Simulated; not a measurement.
**Bi: response to strain**

Bi is deformed so: zz strain of -2 %. What stress and forces result, by LAPW, PAW and all-electron datasets made for the crystal?

Program: an electronic-structure code. Level of theory: DFT PBE, scalar-relativistic. These are calculated values, not measurements.

### Step 1. The starting structure

It takes space group R-3m (No. 166, trigonal). Conventional cell: a = 4.546 Å, b = 4.546 Å, c = 11.862 Å, α = 90.00°, β = 90.00°, γ = 120.00°. Bi (site symmetry 3m) has 6 Bi at 3.07 to 3.53 Å as nearest neighbours.

Structure file:

```xyz
2
Lattice="2.2730 1.3123 3.9540 -2.2730 1.3123 3.9540 0.0000 -2.6246 3.9540" Properties=species:S:1:pos:R:3 pbc="T T T"
Bi    0.0000    0.0000    2.7744
Bi    0.0000    0.0000    9.0876
```

Atoms are numbered in the order of the input: Bi1, Bi2.

### Step 2. The deformed structure

Space group R-3m before, R-3m after.

### Step 3. All-electron LAPW

Contents of input.yaml:

```yaml
crystal:
  lattice:
    - [2.2729996784, 1.3123169762, 3.87492]
    - [-2.2729996784, 1.3123169762, 3.87492]
    - [0.0, -2.6246339523, 3.87492]
  atoms:
    - { symbol: Bi, position: [0.23389, 0.23389, 0.23389] }
    - { symbol: Bi, position: [0.76611, 0.76611, 0.76611] }
kpoints:
  mp_grid: { grid: [11, 11, 11] }
  band_path:
    path:
      - [0.0, 0.0, 0.0]
      - [0.5, 0.5, 0.5]
      - [0.7568686748, 0.2431313252, 0.5]
      - [0.5, -0.2431313252, 0.2431313252]
      - [0.5, 0.0, 0.0]
      - [0.0, 0.0, 0.0]
      - [0.3715656626, -0.3715656626, 0.0]
      - [0.6284343374, 0.0, 0.3715656626]
      - [0.5, 0.0, 0.5]
    npoints: 5
scf:
  occupations: { method: fermi_dirac, width: 0.03 }
hamiltonian:
  xc: pbe
  pseudopotentials: { kind: all_electron, lapw: { basis_error: 0.00025 } }
output:
  forces: true
  stress: true
  eigenvalues: true
```

Run with:

```console
$ dft run input.yaml --threads 1 --pin off --max-ram 3072MiB --backend cpu --events-out ev --progress --plain --runs-dir out
```

The log of the run:

```text
LAPW: plane waves up to 8.098 Å⁻¹, error target 2.5e-4 eV per atom; small_component_spin mean_spin; Bi in spheres of 1.527 Å, 37 of its electrons in bands, Dirac shells []
Engine: dft
Pseudopotentials: kind: all_electron
Pseudopotential: Bi, LAPW, valence charge 37, Koelling and Harmon's equation, gaussian nucleus
Functional definition: PBE
  parameter kappa = 0.804
  parameter beta = 0.06672455060314922
  exchange = pbe_x(kappa = kappa, mu = beta*pi^2/3)
  correlation = pbe_c(beta = beta)
Crystal: 2 atoms, lattice volume = 69.351 Å³
Basis set: ecut = 249.83197835142394 eV, 621 PW (Γ), FFT grids on a1−a3, a2−a3, a3, exchange–correlation at level 2
Bands: 45, of which v1, the nominal top of the filled ones, is band 37 counted from 1 (36 counted from 0)
Symmetry: 12 space group operations
Space group: R-3m (ITA 166), of the structure as read, at distance tolerance 4.1e-5 Å
k-points: 146 of 1331
Non-local potential: Bi, projectors of the file, none
Initial density: superposition of atomic densities (chi_scale 0.1, normalization cell)
Initial wavefunctions: plane waves of lowest kinetic energy (no species holds an atomic orbital)
Functional: x = pbe(κ = 0.804, μ = 0.2195149727645171), c = pbe(β = 0.06672455060314922)
iter 1 solved again at ethr=6.81e-5 eV; its pass at ethr=1.00e-1 eV (dr2=5.04e-2 eV) is discarded
SCF iter   1: F=—  HF=-1171411.921227 eV  |F-HF|=—  |Δ(HF+E_count)|=         —  Δρ=8.94e-3  dr2=5.06e-2  ethr=6.81e-5  ⟨swp⟩=3.0  Hψ=41131  notcnv=0
preconditioner: auto → Resta (q_TF=auto, 2.758 Å⁻¹)  ε∞=2.1  [insulator: Δε(μ)=0.204 eV  Ē_g=23.109 eV  σ=0.030 eV  W_gap=0.52  n_scr=20 (ndim 8)  ℏωp=24.4 eV  f_vac=0.155  D(μ)=0.21/eV (n_scr^D=0)  ε∞_Penn≈2.1]
SCF iter   2: F=—  HF=-1171411.920240 eV  |F-HF|=—  |Δ(HF+E_count)|=   9.87e-4  Δρ=5.42e-3  dr2=2.14e-2  ethr=6.81e-5  ⟨swp⟩=2.0  Hψ=19147  notcnv=0
iter 3 solved again at ethr=9.78e-7 eV; its pass at ethr=2.90e-5 eV (dr2=7.24e-4 eV) is discarded
SCF iter   3: F=—  HF=-1171411.923232 eV  |F-HF|=—  |Δ(HF+E_count)|=   2.99e-3  Δρ=1.01e-3  dr2=7.24e-4  ethr=9.78e-7  ⟨swp⟩=2.0  Hψ=33411  notcnv=0
SCF iter   4: F=—  HF=-1171411.922271 eV  |F-HF|=—  |Δ(HF+E_count)|=         —  Δρ=2.78e-4  dr2=9.46e-5  ethr=9.78e-7  ⟨swp⟩=2.0  Hψ=19129  notcnv=0
the basis was enlarged: its passes take 420.0 KiB over the memory plan, 1 of 1 planned eigensolver slots
SCF iter   5: F=—  HF=-1171411.922320 eV  |F-HF|=—  |Δ(HF+E_count)|=   4.93e-5  Δρ=1.00e-4  dr2=1.27e-5  ethr=1.28e-7  ⟨swp⟩=2.9  Hψ=19487  notcnv=0
SCF iter   6: F=—  HF=-1171411.922329 eV  |F-HF|=—  |Δ(HF+E_count)|=   8.11e-6  Δρ=2.78e-5  dr2=8.64e-7  ethr=1.72e-8  ⟨swp⟩=3.0  Hψ=19600  notcnv=0
SCF iter   7: F=-1171411.922330 eV  HF=-1171411.922330 eV  |F-HF|=3.28e-8  |Δ(HF+E_count)|=   1.32e-6  Δρ=5.58e-6  dr2=2.79e-8  ethr=1.17e-9  ⟨swp⟩=3.0  Hψ=19818  notcnv=0
SCF 1 converged in 7 iterations: F = -1171411.922330 eV  dr2 = 2.79e-8
NSCF: frozen V_eff on 41 k-points
SCF converged after 7 iterations
Free energy (F): -1171411.922330 eV
Harris-Foulkes:  -1171411.922330 eV  (|F-HF|=3.28e-8)
Internal energy: -1171411.921726 eV  (E = F + TS)
E sigma→0 (E₀):  -1171411.922028 eV
Entropy (-TS):   -0.000604 eV (-0.302 meV/atom)
Fermi energy:    13.599736 eV
--- Per-component energies (eV) ---
  E_band       = -5358.955856
  E_kinetic    = 1356071.784336
  E_xc         = -21611.684631
  E_electrostatic = -2505872.021431  (all electrons and nuclei)
  E_smearing   = -0.000604  (= −TS)
  E_closure    = 0.000000  (closes the sum)
  E_atoms      = -1171404.213804  (free atoms, spherical and without spin; not in F)
  Σ components = -1171411.922330   (vs F -1171411.922330, Δ=0.00e0)
  Basis errors (estimates in eV, not in F): energy 9.8e-5 per atom: plane waves 8.9e-5 (5.1e-5 summed), levels above the bands 2.5e-117, relativity 5.7e-9, radial functions 9.0e-6, core shells 4.1e-8; eigenvalues (radial functions only) 5.9e-7; not estimated: angular momenta, meshes, grids; target (lapw.basis_error) 2.5e-4; muffin-tin radii Bi 1.527 Å
--- Forces (eV/Å), atoms counted from 1 ---
  atom   1  Bi     0.00000000     0.00000000     0.30877073
  atom   2  Bi     0.00000000    -0.00000000    -0.30877073
  max |Σ_I F_I| component: 5.55e-17 eV/Å
--- Stress (GPa, compression-positive) ---
        2.585926       0.000000       0.000000
        0.000000       2.585926       0.000000
        0.000000       0.000000       3.083184
  P = ⅓ Tr σ = 2.7517 GPa (27.517 kbar)
--- Band table (eV; the first three rows and the last of 146) ---
  k-point 0: bands = ["-139.4413", "-139.4411", "-134.5651", "-134.5651", "-134.5651", "-134.5651", "-134.5627", "-134.5627", "-134.5627", "-134.5627", "-134.5616", "-134.5616", "-134.5616", "-134.5616", "-134.5614", "-134.5613", "-77.7001", "-77.7001", "-77.6957", "-77.6957", "-77.6930", "-77.6898", "-9.3312", "-9.3312", "-9.1749", "-9.1749", "-9.1521", "-8.9802", "-8.9676", "-8.9676", "-8.8399", "-8.8399", "0.4599", "6.2741", "12.2647", "12.3309", "12.3309", "16.1523", "16.6512", "16.6512", "19.3460", "19.3460", "19.3603", "19.8134", "20.0046"]
  k-point 1: bands = ["-139.4413", "-139.4411", "-134.5651", "-134.5651", "-134.5651", "-134.5651", "-134.5627", "-134.5627", "-134.5627", "-134.5627", "-134.5616", "-134.5616", "-134.5616", "-134.5616", "-134.5614", "-134.5613", "-77.7001", "-77.7000", "-77.6958", "-77.6957", "-77.6928", "-77.6898", "-9.3250", "-9.3233", "-9.1719", "-9.1700", "-9.1479", "-8.9843", "-8.9718", "-8.9704", "-8.8485", "-8.8466", "0.5386", "6.0777", "12.2852", "12.3282", "12.3647", "16.0170", "16.2764", "16.4553", "18.8471", "19.2660", "19.4146", "20.4953", "20.8852"]
  k-point 2: bands = ["-139.4413", "-139.4411", "-134.5651", "-134.5651", "-134.5651", "-134.5651", "-134.5627", "-134.5627", "-134.5627", "-134.5627", "-134.5616", "-134.5616", "-134.5616", "-134.5616", "-134.5614", "-134.5613", "-77.7001", "-77.6999", "-77.6962", "-77.6957", "-77.6925", "-77.6899", "-9.3071", "-9.3003", "-9.1638", "-9.1558", "-9.1354", "-8.9977", "-8.9841", "-8.9772", "-8.8730", "-8.8656", "0.7729", "5.5485", "12.2884", "12.3276", "12.5012", "15.3879", "15.7776", "15.9725", "18.6441", "19.4287", "19.7575", "21.8790", "22.3303"]
  k-point 145: bands = ["-139.4413", "-139.4411", "-134.5651", "-134.5651", "-134.5651", "-134.5651", "-134.5627", "-134.5627", "-134.5627", "-134.5627", "-134.5616", "-134.5616", "-134.5616", "-134.5616", "-134.5614", "-134.5613", "-77.6998", "-77.6998", "-77.6961", "-77.6959", "-77.6923", "-77.6903", "-9.2365", "-9.2360", "-9.1367", "-9.1340", "-9.1091", "-9.0199", "-8.9986", "-8.9971", "-8.9468", "-8.9458", "1.8140", "3.7458", "11.5251", "12.6288", "13.1010", "14.1006", "14.6351", "15.6978", "20.4538", "21.7234", "22.1042", "23.4540", "23.9393"]
```

It took 44 s on 1 thread of Intel Xeon 6975P-C (Granite Rapids), shared host; peak memory 0.81 GiB.

Result: pressure 2.75 GPa; no gap; largest force 0.309 eV/Å.

(Continued in part 2 of 2.)
